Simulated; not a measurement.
# TiAl: biaxial against axial strain, part 2 of 2

This session takes TiAl and sets out to map the energy over biaxial and axial strain.

DFT LDA, scalar-relativistic, plane waves, PAW.

**17. Point p = -0.015, q = 0.030**

File input.yaml:

```yaml
crystal:
  lattice:
    - [2.7947405, 0.0, 0.0]
    - [0.0, 2.7947405, 0.0]
    - [0.0, 0.0, 4.180873]
  atoms:
    - { symbol: Ti, position: [0.0, 0.0, 0.0] }
    - { symbol: Al, position: [0.5, 0.5, 0.5] }
basis:
  ecutwfc: 420
kpoints:
  mp_grid: { grid: [16, 16, 12] }
hamiltonian:
  xc: lda
scf:
  occupations: { method: gaussian, width: 0.15 }
output:
  forces: true
  stress: true
  eigenvalues: true
```

The program printed, shortened:

```text
Warning: RAYON_NUM_THREADS=1 ignored (pool sized by the plan → 1); use --threads N
[...]
Pseudopotentials: kind: paw
Pseudopotential: Ti, paw, valence charge 12, recommended cutoff 420 eV (normal), Ti.paw
Pseudopotential: Al, paw, valence charge 3, recommended cutoff 420 eV (normal), Al.paw
Functional definition: SPW92
[...]
Crystal: 2 atoms, lattice volume = 32.655 Å³
Basis set: ecut = 420 eV, 665 PW (Γ)
Bands: 12, of which v1, the nominal top of the filled ones, is band 8 counted from 1 (7 counted from 0)
Symmetry: 16 space group operations
Space group: P4/mmm (ITA 123), of the structure as read, at distance tolerance 3.2e-5 Å
k-points: 315 of 3072
[...]
SCF iter   1: F=—  HF=-2963.981973 eV  |F-HF|=—  |Δ(HF+E_count)|=         —  Δρ=5.45e-3  dr2=1.05e-2  ethr=1.77e-3  ⟨swp⟩=5.0  Hψ=18909  notcnv=0
[...]
SCF iter   6: F=-2963.979819 eV  HF=-2963.979819 eV  |F-HF|=9.46e-11  |Δ(HF+E_count)|=   3.36e-8  Δρ=2.04e-6  dr2=9.24e-10  ethr=6.67e-10  ⟨swp⟩=5.0  Hψ=14804  notcnv=0
[...]
SCF converged after 6 iterations
Free energy (F): -2963.979819 eV
[...]
E sigma→0 (E₀):  -2963.968874 eV
Entropy (-TS):   -0.021890 eV (-10.945 meV/atom)
Fermi energy:    10.624018 eV
[...]
--- Forces (eV/Å), atoms counted from 1 ---
  atom   1  Ti    -0.00000000     0.00000000     0.00000000
  atom   2  Al     0.00000000    -0.00000000    -0.00000000
[...]
--- Stress (GPa, compression-positive) ---
       -6.283811       0.000000       0.000000
        0.000000      -6.283811       0.000000
        0.000000       0.000000      -9.229293
  P = ⅓ Tr σ = -7.2656 GPa (-72.656 kbar)
--- Band table (eV; the first three rows and the last of 315) ---
  k-point 0: bands = ["-45.4069", "-22.1038", "-21.6451", "-21.6451", "1.6367", "8.6746", "9.7822", "9.9464", "12.8223", "12.8223", "13.9492", "16.2942"]
[...]
```

Wall time 6.1 s (1 thread of an Arm CPU, shared host); peak memory 0.39 GiB.

**18. Point p = 0.000, q = -0.015**

input.yaml, as its differences from that of step 17:

```diff
@@ -2,5 +2,5 @@
   lattice:
-    - [2.7947405, 0.0, 0.0]
-    - [0.0, 2.7947405, 0.0]
-    - [0.0, 0.0, 4.180873]
+    - [2.8373, 0.0, 0.0]
+    - [0.0, 2.8373, 0.0]
+    - [0.0, 0.0, 3.9982135]
   atoms:
```

The program printed, shortened:

```text
[...]
SCF converged after 6 iterations
Free energy (F): -2964.002150 eV
[...]
E sigma→0 (E₀):  -2963.991740 eV
Entropy (-TS):   -0.020821 eV (-10.410 meV/atom)
Fermi energy:    10.816818 eV
[...]
--- Forces (eV/Å), atoms counted from 1 ---
  atom   1  Ti    -0.00000000     0.00000000     0.00000000
  atom   2  Al    -0.00000000    -0.00000000    -0.00000000
[...]
--- Stress (GPa, compression-positive) ---
       -6.484597       0.000000       0.000000
        0.000000      -6.484597       0.000000
        0.000000       0.000000      -4.510260
  P = ⅓ Tr σ = -5.8265 GPa (-58.265 kbar)
--- Band table (eV; the first three rows and the last of 315) ---
  k-point 0: bands = ["-45.2050", "-21.9040", "-21.4840", "-21.4840", "1.8122", "8.9914", "9.9594", "10.7508", "12.9118", "12.9118", "13.9907", "17.2682"]
[...]
```

It took 6.1 s on 1 thread of an Arm CPU, shared host; peak memory 0.38 GiB.

**19. p = 0.000, q = 0.015**

input.yaml, as its differences from that of step 18:

```diff
@@ -4,3 +4,3 @@
     - [0.0, 2.8373, 0.0]
-    - [0.0, 0.0, 3.9982135]
+    - [0.0, 0.0, 4.1199865]
   atoms:
```

The program printed, shortened:

```text
[...]
SCF converged after 6 iterations
Free energy (F): -2963.960859 eV
[...]
E sigma→0 (E₀):  -2963.950126 eV
Entropy (-TS):   -0.021466 eV (-10.733 meV/atom)
Fermi energy:    10.421930 eV
[...]
--- Forces (eV/Å), atoms counted from 1 ---
  atom   1  Ti    -0.00000000    -0.00000000     0.00000000
  atom   2  Al     0.00000000     0.00000000     0.00000000
[...]
--- Stress (GPa, compression-positive) ---
       -8.620326       0.000000       0.000000
        0.000000      -8.620326       0.000000
        0.000000       0.000000      -8.964172
  P = ⅓ Tr σ = -8.7349 GPa (-87.349 kbar)
--- Band table (eV; the first three rows and the last of 315) ---
  k-point 0: bands = ["-45.6533", "-22.3482", "-21.9250", "-21.9250", "1.5349", "8.5824", "9.6086", "10.0228", "12.5081", "12.5081", "13.5801", "16.3114"]
[...]
```

Wall time 6.3 s (1 thread of an Arm CPU, shared host); peak memory 0.39 GiB.

**20. Point p = 0.015, q = -0.030**

input.yaml, as its differences from that of step 19:

```diff
@@ -2,5 +2,5 @@
   lattice:
-    - [2.8373, 0.0, 0.0]
-    - [0.0, 2.8373, 0.0]
-    - [0.0, 0.0, 4.1199865]
+    - [2.8798595, 0.0, 0.0]
+    - [0.0, 2.8798595, 0.0]
+    - [0.0, 0.0, 3.937327]
   atoms:
```

The program printed, shortened:

```text
Warning: RAYON_NUM_THREADS=1 ignored (pool sized by the plan → 1); use --threads N
[...]
[... 4 set-up lines as earlier in the session ...]
[...]
Crystal: 2 atoms, lattice volume = 32.655 Å³
Basis set: ecut = 420 eV, 633 PW (Γ)
Bands: 12, of which v1, the nominal top of the filled ones, is band 8 counted from 1 (7 counted from 0)
[... 2 set-up lines as earlier in the session ...]
k-points: 315 of 3072
[...]
SCF iter   1: F=—  HF=-2963.974029 eV  |F-HF|=—  |Δ(HF+E_count)|=         —  Δρ=5.34e-3  dr2=1.41e-2  ethr=1.77e-3  ⟨swp⟩=5.0  Hψ=18828  notcnv=0
[...]
SCF iter   6: F=-2963.971201 eV  HF=-2963.971201 eV  |F-HF|=4.39e-9  |Δ(HF+E_count)|=   1.26e-9  Δρ=5.68e-6  dr2=9.17e-9  ethr=6.67e-10  ⟨swp⟩=4.2  Hψ=10892  notcnv=0
the search or the solves at the SCF's close seem to have found levels that the self-consistency loop had missed (the run counts 1). By its estimate they hold under 1e-12 electrons; where the run keeps them, the occupations were computed again with them
[...]
SCF converged after 6 iterations
Free energy (F): -2963.971201 eV
[...]
E sigma→0 (E₀):  -2963.960714 eV
Entropy (-TS):   -0.020973 eV (-10.487 meV/atom)
Fermi energy:    10.653414 eV
[...]
--- Forces (eV/Å), atoms counted from 1 ---
  atom   1  Ti    -0.00000000     0.00000000     0.00000000
  atom   2  Al     0.00000000    -0.00000000    -0.00000000
[...]
--- Stress (GPa, compression-positive) ---
       -8.570874       0.000000       0.000000
        0.000000      -8.570874       0.000000
        0.000000       0.000000      -4.861891
  P = ⅓ Tr σ = -7.3345 GPa (-73.345 kbar)
--- Band table (eV; the first three rows and the last of 315) ---
  k-point 0: bands = ["-45.4151", "-22.1066", "-21.7267", "-21.7267", "1.7108", "8.9162", "9.7983", "10.8691", "12.6435", "12.6435", "13.6555", "17.3058"]
[...]
```

It took 8.1 s on 1 thread of an Arm CPU, shared host; peak memory 0.39 GiB.

**21. Results of the scan**

Energy above the undisturbed cell in meV/atom; points alike by symmetry are filled in, and a dash was not computed:

```
 p \ q  -0.030  -0.015  0.000  0.015  0.030
-0.030   -20.9   -24.6  -24.1  -19.6  -11.3
-0.015   -23.5       –  -17.9      –    2.6
 0.000   -13.8    -8.6    0.0   12.0   27.4
 0.015     6.9       –      –      –      –
 0.030    37.4       –   66.1      –  105.8
```

Pressure in GPa:

| p \ q | -0.030 | -0.015 | 0.000 | 0.015 | 0.030 |
| --- | --- | --- | --- | --- | --- |
| -0.030 | 3.4 | 1.4 | -0.6 | -2.4 | -4.1 |
| -0.015 | -0.6 | – | -4.2 | – | -7.3 |
| 0.000 | -4.2 | -5.8 | -7.3 | -8.7 | -10.0 |
| 0.015 | -7.3 | – | – | – | – |
| 0.030 | -10.0 | – | -12.4 | – | -14.5 |

**22. What came out**

This closing draws on all 2 parts.

| quantity | value |
| --- | --- |
| highest point | 105.8 meV/atom at (p, q) = (0.030, 0.030) |
| lowest point away from the origin | -24.6 meV/atom at (-0.030, -0.015) |

What this shows: Of the points run, the lowest is (-0.030, -0.015), 24.6 meV/atom below the undisturbed cell, which was taken as given and not relaxed at this level. At |p| = |q| = 0.030, points where p and q have the same sign cost 42.4 meV/atom on average, those of opposite sign 13.1: stretching in the plane is cheaper with a contraction along z.
